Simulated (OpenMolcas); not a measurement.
# Au³⁺ among point charges: CASSCF and CASPT2 levels and susceptibility, part 2 of 2

Aim: the splitting of the states of Au³⁺ in the field of 5 point charges, its lowest levels with spin-orbit coupling and its magnetic susceptibility.

OpenMolcas 26.06; ANO-RCC-VDZP, DKH2, active space 8 electrons in 5 orbitals (5d), orbitals: per spin and parity. Surroundings: 5 point charges of -1 e arranged as a trigonal bipyramid (D3h), 1.81 Å from the ion, with the axial distance 1.919 Å.

## (6) CASPT2: IPEA 0.25, imaginary shift 0.1 (closed shells correlated: 4f 5s 5p)

a.inp reads:

```
>>> COPY JOB001 $Project.JobIph
&CASPT2
Multistate=10 1 2 3 4 5 6 7 8 9 10
NoMult
Frozen=23
IPEA=0.25
Imaginary=0.1
MaxIter=60
WThr=0.0 0.3 0.05
PrWF=0.5
NoMix
>>> COPY JOB002 $Project.JobIph
&CASPT2
Multistate=15 1 2 3 4 5 6 7 8 9 10 11 12 13 14 15
NoMult
Frozen=23
IPEA=0.25
Imaginary=0.1
MaxIter=60
WThr=0.0 0.3 0.05
PrWF=0.5
NoMix
```

The log of the run:

```text
Orbital specifications:
      -----------------------

      Symmetry species                           1
                                                 a
      Frozen orbitals                           23
      Inactive orbitals                         11
      Active orbitals                            5
      Secondary orbitals                        20
      Deleted orbitals                           0
      Number of basis functions                 59
Type of calculation                        SS-CASPT2
      Fock operator                              state-specific
      IPEA shift                                 0.25
      Real shift                                 0.00
      Imaginary shift                            0.10
      The input orbitals will be transformed to quasi-canonical
Reference energy:      -18995.8115614151
      E2 (Non-variational):      -0.2953962834
      Shift correction:          -0.0001392120
      E2 (Variational):          -0.2955354954
      Total energy:          -18996.1070969105
      Residual norm:              0.0000001853
      Reference weight:           0.94354
      Contributions to the CASPT2 correlation energy
      Active & Virtual Only:         -0.1360809563
      One Inactive Excited:          -0.1035314541
      Two Inactive Excited:          -0.0557838730
Reference energy:      -18995.8115614146
      E2 (Non-variational):      -0.2956852092
      Shift correction:          -0.0001392408
      E2 (Variational):          -0.2958244500
      Total energy:          -18996.1073858646
      Residual norm:              0.0000001887
      Reference weight:           0.94345
      Contributions to the CASPT2 correlation energy
      Active & Virtual Only:         -0.1360778123
      One Inactive Excited:          -0.1037967753
      Two Inactive Excited:          -0.0558106216
::    CASPT2 Root  1     Total energy: -18996.10709691
::    CASPT2 Root  2     Total energy: -18996.10738586
::    CASPT2 Root  3     Total energy: -18996.09040145
::    CASPT2 Root  4     Total energy: -18996.09040285
::    CASPT2 Root  5     Total energy: -18996.07971893
::    CASPT2 Root  6     Total energy: -18996.07966343
::    CASPT2 Root  7     Total energy: -18996.07520073
::    CASPT2 Root  8     Total energy: -18996.03559659
::    CASPT2 Root  9     Total energy: -18996.03560706
::    CASPT2 Root 10     Total energy: -18996.02786699
Orbital specifications:
      -----------------------

      Symmetry species                           1
                                                 a
      Frozen orbitals                           23
      Inactive orbitals                         11
      Active orbitals                            5
      Secondary orbitals                        20
      Deleted orbitals                           0
      Number of basis functions                 59
Type of calculation                        SS-CASPT2
      Fock operator                              state-specific
      IPEA shift                                 0.25
      Real shift                                 0.00
      Imaginary shift                            0.10
      The input orbitals will be transformed to quasi-canonical
Reference energy:      -18995.7574953178
      E2 (Non-variational):      -0.3032618182
      Shift correction:          -0.0001596013
      E2 (Variational):          -0.3034214196
      Total energy:          -18996.0609167374
      Residual norm:              0.0000004448
      Reference weight:           0.94085
      Contributions to the CASPT2 correlation energy
      Active & Virtual Only:         -0.1411947545
      One Inactive Excited:          -0.1028465497
      Two Inactive Excited:          -0.0592205140
Reference energy:      -18995.7465632178
      E2 (Non-variational):      -0.3049915163
      Shift correction:          -0.0002041688
      E2 (Variational):          -0.3051956851
      Total energy:          -18996.0517589029
      Residual norm:              0.0000004352
      Reference weight:           0.93884
      Contributions to the CASPT2 correlation energy
      Active & Virtual Only:         -0.1423125267
      One Inactive Excited:          -0.1029977679
      Two Inactive Excited:          -0.0596812216
::    CASPT2 Root  1     Total energy: -18996.06091674
::    CASPT2 Root  2     Total energy: -18996.05175890
::    CASPT2 Root  3     Total energy: -18996.05173301
::    CASPT2 Root  4     Total energy: -18996.04048373
::    CASPT2 Root  5     Total energy: -18996.04048489
::    CASPT2 Root  6     Total energy: -18996.01691190
::    CASPT2 Root  7     Total energy: -18996.01691716
::    CASPT2 Root  8     Total energy: -18996.01591823
::    CASPT2 Root  9     Total energy: -18996.00798669
::    CASPT2 Root 10     Total energy: -18996.00808710
::    CASPT2 Root 11     Total energy: -18996.00200086
::    CASPT2 Root 12     Total energy: -18996.00216384
::    CASPT2 Root 13     Total energy: -18996.00273585
::    CASPT2 Root 14     Total energy: -18996.00250405
::    CASPT2 Root 15     Total energy: -18995.89979799
```

This run: 4.9 s of run time, 1 thread, shared host.

SS-CASPT2: lowest energy less the reference's lowest, -0.2957 hartree; reference weights 0.937 to 0.944.

States without spin-orbit coupling:

| state | degeneracy | E (cm-1) | free-ion L (%) |
| --- | --- | --- | --- |
| 3E | 2 | 0 | F (100) |
| 3E | 2 | 3696 | F (97) |
| 3A1 | 1 | 6040 | F (100) |
| 3A2 | 1 | 6053 | F (100) |
| 3A2 | 1 | 7032 | F (99) |
| 1A1 | 1 | 10167 | D (76) |
| 1E | 2 | 12180 | D (86) |
| 1E | 2 | 14651 | D (86) |
| 3E | 2 | 15723 | P (97) |
| 3A2 | 1 | 17421 | P (99) |
| 1E | 2 | 19824 | G (86) |
| 1A1 | 1 | 20043 | G (75) |
| 1E | 2 | 21773 | G (100) |
| 1A1 | 1 | 22936 | G (100) |
| 1A2 | 1 | 22987 | G (100) |
| 1E | 2 | 23080 | G (86) |
| 1A1 | 1 | 45529 | S (99) |

With spin-orbit coupling:

| E (cm-1) | Degeneracy | Label | 2S+1 | g |
| --- | --- | --- | --- | --- |
| 0 | 1 | A1 | 3 |  |
| 0 | 1 | A2 | 3 |  |
| 790 | 2 | E | 3 | 0.00 0.00 4.71 |
| 2780 | 2 | E | 3 | 0.00 0.00 1.99 |
| 3610 | 1 | A1 | 3 |  |
| 4850 | 2 | E | 3 | 0.00 0.00 9.89 |
| 9460 | 2 | E | 3 | 0.00 0.00 4.65 |
| 9590 | 1 | A1 | 3 |  |
| 11110 | 2 | E | 3 | 0.00 0.00 1.74 |
| 15200 | 2 | E | 3 | 0.00 0.00 4.38 |
| 15420 | 1 | A2 | 3 |  |
| 16050 | 2 | E | 3 | 0.00 0.00 2.36 |
| 16720 | 1 | A2 | 3 |  |
| 16730 | 1 | A1 | 3 |  |
| 21600 | 2 | E | 3 | 0.00 0.00 2.44 |
| 23700 | 2 | E | 3 | 0.00 0.00 4.43 |
| 23930 | 1 | A1 | 3 |  |
| 25380 | 1 | A1 | 3 |  |
| 27460 | 1 | A2 | 3 |  |
| 27560 | 1 | A1 | 1 |  |
| 28220 | 2 | E | 3 | 0.00 0.00 2.98 |
| 29380 | 2 | E | 1 | 0.00 0.00 2.31 |
| 30570 | 2 | E | 1 | 0.00 0.00 3.92 |
| 31900 | 2 | E | 1 | 0.00 0.00 8.05 |

Powder χT (cm³ K/mol): 1.84 at 2 K, 1.85 at 5 K, 1.86 at 10 K, 1.89 at 20 K, 1.97 at 50 K, 2.10 at 100 K, 2.22 at 150 K, 2.35 at 200 K, 2.46 at 250 K, 2.56 at 300 K.

## (7) The methods side by side

A. CASSCF
B. SS-CASPT2, IPEA 0.25, imaginary shift 0.1 (closed shells correlated: 4f 5s 5p)

| method | ground state | first state of that spin (cm-1) | first gap with spin-orbit (cm-1) | χT at 300 K |
| --- | --- | --- | --- | --- |
| A | 3E | 3E 3884 | 1.4 | 2.51 |
| B | 3E | 3E 3696 | 0.2 | 2.56 |

## (8) Summary of results

The summary covers parts 1 to 2.

| quantity | value |
| --- | --- |
| method | SS-CASPT2, IPEA 0.25, imaginary shift 0.1 (closed shells correlated: 4f 5s 5p) |
| spin-free ground state | 3E, 2-fold in its orbital part |
| first state of the same spin within the active space | 3E at 3700 cm⁻¹ |
| lowest level | 1-fold A1 |
| next level | 0.2 cm⁻¹ |
| χT at 300 K | 2.56 cm³ K/mol |
| effective moment at 300 K | 4.52 μB |

Cost by method:

| method | time of its own steps | time with the reference |
| --- | --- | --- |
| A. CASSCF | 5.2 s | 5.2 s |
| B. SS-CASPT2, IPEA 0.25, imaginary shift 0.1, +4f 5s 5p | 4.9 s | 10 s |

Times are of one thread on a shared host.

What this shows: The spin-free ground state (3E) comes to 100 % from free-ion F terms and keeps the highest spin of the shell. χT at 300 K is 2.56, against 1.00 cm³ K/mol for the spin alone, so orbital moment adds to it. CASPT2 does not keep the components of a term degenerate, and the means are used. The field of point charges can differ much from that of real complexes. This is an electrostatic model: the charges have no orbitals.

Of two timed runs behind this, the shorter took 4.9 s of wall time and the longer 5.2 s, on one thread (processor not recorded).
